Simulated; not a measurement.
# RuRh: the effect of functional

Crystal: RuRh.

```
Rh Ru
1.0
     2.67280    0.00000    0.00000
    -1.33640    2.31471    0.00000
     0.00000    0.00000    4.24027
Rh Ru
1 1
Direct
  0.66667 0.33333 0.00000
  0.00000 0.00000 0.50000
```

The cell comes from a database or a generator and needn't be the stable form of this composition.

The cell isn't the ideal one: volume scaled by 0.96.

Alike in all runs:

- Program: an electronic-structure code
- Task: single point
- Potentials or basis: built-in PAW
- k mesh: 11 × 11 × 6
- Occupations: fermi-dirac, width 0.05 eV
- Spin: no spin polarisation

```csv
functional,cutoff,pressure (GPa)
LDA,420 eV (not typed: the program's choice for these potentials),0.9
PBEsol,420 eV (not typed: the program's choice for these potentials),7.4
r2SCAN,500 eV (not typed: the program's choice for these potentials),?
```

What does the run with functional r2SCAN give?

Pressure 12.2 GPa.

Caveats: the PAW data sets come from PBE, with cores solved anew for the run's functional, which leaves a small shift of forces and pressure.

Runs at the PBE level aren't shown here.

Wall-clock times with 2 atoms in the input: LDA single point, 3.1 s; PBEsol single point, 5 s; r2SCAN single point, 7.4 s. They ran on one thread of Intel Xeon at 2.3 GHz. Each time covers all that its run computed. The hosts were shared with other jobs. The program was a development build.
